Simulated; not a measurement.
Molecular dynamics of Cs2NaScBr6

input.yaml

```yaml
crystal:
  lattice:
    - [11.387762, 0.0, 0.0]
    - [0.0, 11.387762, 0.0]
    - [0.0, 0.0, 11.387762]
  atoms:
    - { symbol: Cs, position: [0.75, 0.75, 0.75] }
    - { symbol: Cs, position: [0.25, 0.25, 0.25] }
    - { symbol: Na, position: [0.5, 0.5, 0.5] }
    - { symbol: Sc, position: [0.0, 0.0, 0.0] }
    - { symbol: Br, position: [0.23683, 0.5, 0.5] }
    - { symbol: Br, position: [0.5, 0.5, 0.23683] }
    - { symbol: Br, position: [0.76317, 0.5, 0.5] }
    - { symbol: Br, position: [0.5, 0.23683, 0.5] }
    - { symbol: Br, position: [0.5, 0.76317, 0.5] }
    - { symbol: Br, position: [0.5, 0.5, 0.76317] }
    - { symbol: Cs, position: [0.25, 0.25, 0.75] }
    - { symbol: Cs, position: [0.75, 0.75, 0.25] }
    - { symbol: Na, position: [0.0, 0.0, 0.5] }
    - { symbol: Sc, position: [0.5, 0.5, 0.0] }
    - { symbol: Br, position: [0.73683, 0.0, 0.5] }
    - { symbol: Br, position: [0.0, 0.0, 0.23683] }
    - { symbol: Br, position: [0.26317, 0.0, 0.5] }
    - { symbol: Br, position: [0.0, 0.73683, 0.5] }
    - { symbol: Br, position: [0.0, 0.26317, 0.5] }
    - { symbol: Br, position: [0.0, 0.0, 0.76317] }
    - { symbol: Cs, position: [0.25, 0.75, 0.25] }
    - { symbol: Cs, position: [0.75, 0.25, 0.75] }
    - { symbol: Na, position: [0.0, 0.5, 0.0] }
    - { symbol: Sc, position: [0.5, 0.0, 0.5] }
    - { symbol: Br, position: [0.73683, 0.5, 0.0] }
    - { symbol: Br, position: [0.0, 0.5, 0.73683] }
    - { symbol: Br, position: [0.26317, 0.5, 0.0] }
    - { symbol: Br, position: [0.0, 0.23683, 0.0] }
    - { symbol: Br, position: [0.0, 0.76317, 0.0] }
    - { symbol: Br, position: [0.0, 0.5, 0.26317] }
    - { symbol: Cs, position: [0.75, 0.25, 0.25] }
    - { symbol: Cs, position: [0.25, 0.75, 0.75] }
    - { symbol: Na, position: [0.5, 0.0, 0.0] }
    - { symbol: Sc, position: [0.0, 0.5, 0.5] }
    - { symbol: Br, position: [0.23683, 0.0, 0.0] }
    - { symbol: Br, position: [0.5, 0.0, 0.73683] }
    - { symbol: Br, position: [0.76317, 0.0, 0.0] }
    - { symbol: Br, position: [0.5, 0.73683, 0.0] }
    - { symbol: Br, position: [0.5, 0.26317, 0.0] }
    - { symbol: Br, position: [0.5, 0.0, 0.26317] }
basis:
  ecutwfc: 420.0
kpoints:
  mp_grid: { grid: [1, 1, 1] }
hamiltonian:
  xc: pbe
scf:
  occupations: { method: fermi_dirac, width: 0.05 }
  lower_state_search: "off"
md:
  timestep: 3.0
  n_steps: 350
  ensemble: nve
  temperature: 1800.0
  initial_velocities: maxwell_boltzmann
  seed: 193880
```

Run as:

```bash
$ dft run input.yaml --threads 4 --pin off --max-ram 10240MiB --backend cpu --events-out ev --progress --plain --runs-dir out
```

It starts from an unrelaxed structure (largest force component 0.15 eV/Å).

Output, in part (step lines):

```
md step     0: t =     0.00 fs  T =  1800.0 K  F+E_penalty+E_count = -126722.42854824 eV  E_kin = 9.074052 eV  conserved = -126713.35449632 eV  (7 SCF iters)
md step     1: t =     3.00 fs  T =  1791.0 K  F+E_penalty+E_count = -126722.38287511 eV  E_kin = 9.028582 eV  conserved = -126713.35429289 eV  (9 SCF iters)
md step     2: t =     6.00 fs  T =  1769.0 K  F+E_penalty+E_count = -126722.27171819 eV  E_kin = 8.917655 eV  conserved = -126713.35406321 eV  (9 SCF iters)
md step     3: t =     9.00 fs  T =  1734.7 K  F+E_penalty+E_count = -126722.09882836 eV  E_kin = 8.745030 eV  conserved = -126713.35379876 eV  (9 SCF iters)
md step     4: t =    12.00 fs  T =  1689.2 K  F+E_penalty+E_count = -126721.86894719 eV  E_kin = 8.515468 eV  conserved = -126713.35347945 eV  (9 SCF iters)
md step     5: t =    15.00 fs  T =  1633.6 K  F+E_penalty+E_count = -126721.58807665 eV  E_kin = 8.235007 eV  conserved = -126713.35306930 eV  (5 SCF iters)
md step     6: t =    18.00 fs  T =  1569.4 K  F+E_penalty+E_count = -126721.26387815 eV  E_kin = 7.911336 eV  conserved = -126713.35254233 eV  (4 SCF iters)
md step     7: t =    21.00 fs  T =  1498.5 K  F+E_penalty+E_count = -126720.90601203 eV  E_kin = 7.554131 eV  conserved = -126713.35188062 eV  (4 SCF iters)
[... lines left out ...]
```

The steps, from the saved trajectory:

```json
{"time (fs)": "0.0", "T (K)": "1800", "potential energy less start (eV)": "0.000", "conserved less start (meV/atom)": "0.00"}
{"time (fs)": "33.0", "T (K)": "1201", "potential energy less start (eV)": "3.027", "conserved less start (meV/atom)": "0.15"}
{"time (fs)": "66.0", "T (K)": "956", "potential energy less start (eV)": "4.256", "conserved less start (meV/atom)": "0.08"}
{"time (fs)": "99.0", "T (K)": "717", "potential energy less start (eV)": "5.465", "conserved less start (meV/atom)": "0.11"}
{"time (fs)": "132.0", "T (K)": "724", "potential energy less start (eV)": "5.426", "conserved less start (meV/atom)": "0.08"}
{"time (fs)": "165.0", "T (K)": "847", "potential energy less start (eV)": "4.811", "conserved less start (meV/atom)": "0.12"}
{"time (fs)": "198.0", "T (K)": "914", "potential energy less start (eV)": "4.472", "conserved less start (meV/atom)": "0.10"}
{"time (fs)": "231.0", "T (K)": "837", "potential energy less start (eV)": "4.857", "conserved less start (meV/atom)": "0.11"}
{"time (fs)": "264.0", "T (K)": "883", "potential energy less start (eV)": "4.628", "conserved less start (meV/atom)": "0.10"}
{"time (fs)": "297.0", "T (K)": "881", "potential energy less start (eV)": "4.639", "conserved less start (meV/atom)": "0.18"}
{"time (fs)": "330.0", "T (K)": "1115", "potential energy less start (eV)": "3.455", "conserved less start (meV/atom)": "0.08"}
{"time (fs)": "363.0", "T (K)": "1032", "potential energy less start (eV)": "3.877", "conserved less start (meV/atom)": "0.09"}
{"time (fs)": "396.0", "T (K)": "775", "potential energy less start (eV)": "5.171", "conserved less start (meV/atom)": "0.15"}
{"time (fs)": "429.0", "T (K)": "936", "potential energy less start (eV)": "4.358", "conserved less start (meV/atom)": "0.09"}
{"time (fs)": "462.0", "T (K)": "1001", "potential energy less start (eV)": "4.031", "conserved less start (meV/atom)": "0.07"}
{"time (fs)": "495.0", "T (K)": "846", "potential energy less start (eV)": "4.812", "conserved less start (meV/atom)": "0.14"}
{"time (fs)": "528.0", "T (K)": "902", "potential energy less start (eV)": "4.531", "conserved less start (meV/atom)": "0.10"}
{"time (fs)": "561.0", "T (K)": "1021", "potential energy less start (eV)": "3.932", "conserved less start (meV/atom)": "0.09"}
{"time (fs)": "594.0", "T (K)": "1035", "potential energy less start (eV)": "3.860", "conserved less start (meV/atom)": "0.10"}
{"time (fs)": "627.0", "T (K)": "963", "potential energy less start (eV)": "4.225", "conserved less start (meV/atom)": "0.13"}
{"time (fs)": "660.0", "T (K)": "1084", "potential energy less start (eV)": "3.613", "conserved less start (meV/atom)": "0.08"}
{"time (fs)": "693.0", "T (K)": "971", "potential energy less start (eV)": "4.183", "conserved less start (meV/atom)": "0.10"}
{"time (fs)": "726.0", "T (K)": "859", "potential energy less start (eV)": "4.748", "conserved less start (meV/atom)": "0.10"}
{"time (fs)": "759.0", "T (K)": "795", "potential energy less start (eV)": "5.073", "conserved less start (meV/atom)": "0.12"}
{"time (fs)": "792.0", "T (K)": "879", "potential energy less start (eV)": "4.645", "conserved less start (meV/atom)": "0.11"}
{"time (fs)": "825.0", "T (K)": "964", "potential energy less start (eV)": "4.219", "conserved less start (meV/atom)": "0.10"}
{"time (fs)": "858.0", "T (K)": "999", "potential energy less start (eV)": "4.043", "conserved less start (meV/atom)": "0.10"}
{"time (fs)": "891.0", "T (K)": "1006", "potential energy less start (eV)": "4.010", "conserved less start (meV/atom)": "0.12"}
{"time (fs)": "924.0", "T (K)": "1023", "potential energy less start (eV)": "3.923", "conserved less start (meV/atom)": "0.09"}
{"time (fs)": "957.0", "T (K)": "918", "potential energy less start (eV)": "4.453", "conserved less start (meV/atom)": "0.13"}
{"time (fs)": "990.0", "T (K)": "1051", "potential energy less start (eV)": "3.780", "conserved less start (meV/atom)": "0.09"}
{"time (fs)": "1023.0", "T (K)": "1068", "potential energy less start (eV)": "3.694", "conserved less start (meV/atom)": "0.10"}
```

All steps were run. The conserved energy stayed within 0.19 meV per atom of its start (net change 0.11 meV per atom), so the integration is sound. Over the second half the temperature averaged 0.54 of the 1800 K drawn at the start: a run that starts near a minimum puts about half its kinetic energy into the potential. A run of 1.1 ps of so small a system gives no equilibrium averages. Limits of this set-up: coarse k mesh.

Mean squared displacements from the first frame to the last, about the centre of mass: Cs 0.21 Å², Na 0.14 Å², Sc 0.09 Å², Br 0.26 Å².

Last frame:

```xyz
40
Lattice="11.3878 0.0000 0.0000 0.0000 11.3878 0.0000 0.0000 0.0000 11.3878" Properties=species:S:1:pos:R:3
Cs 8.280 8.391 8.008
Cs 3.110 2.835 2.652
Na 5.658 5.633 5.507
Sc -0.276 0.177 -0.041
Br 2.511 5.821 5.958
Br 5.367 6.231 2.461
Br 8.554 5.726 5.915
Br 5.377 2.710 5.549
Br 6.238 8.551 5.627
Br 5.728 5.946 8.487
Cs 2.781 3.179 9.054
Cs 8.582 8.499 2.500
Na 0.552 0.344 5.607
Sc 6.039 5.906 0.041
Br 8.386 -0.124 6.398
Br -0.173 -0.038 2.671
Br 3.106 -0.863 5.356
Br 0.113 8.118 5.675
Br 0.336 2.874 5.316
Br -0.613 0.312 8.816
Cs 2.554 8.372 2.783
Cs 8.593 2.995 8.229
Na 0.087 5.762 -0.122
Sc 5.651 -0.151 5.828
Br 8.539 6.067 -0.246
Br -0.140 5.355 8.559
Br 2.889 5.385 0.685
Br -0.268 2.689 0.180
Br -0.114 8.529 -0.441
Br 0.192 5.862 3.228
Cs 8.588 3.053 2.694
Cs 3.045 8.272 9.082
Na 5.650 0.032 -0.238
Sc 0.071 5.575 5.823
Br 2.569 0.315 -0.091
Br 5.437 0.203 8.431
Br 8.508 -0.291 0.344
Br 5.718 8.283 -0.027
Br 6.206 3.231 0.067
Br 6.450 -0.044 3.128
```

The run took 16 min on 4 threads of Intel(R) Xeon(R) Platinum 8488C (Sapphire Rapids), on a shared host, peak memory 1.5 GiB.
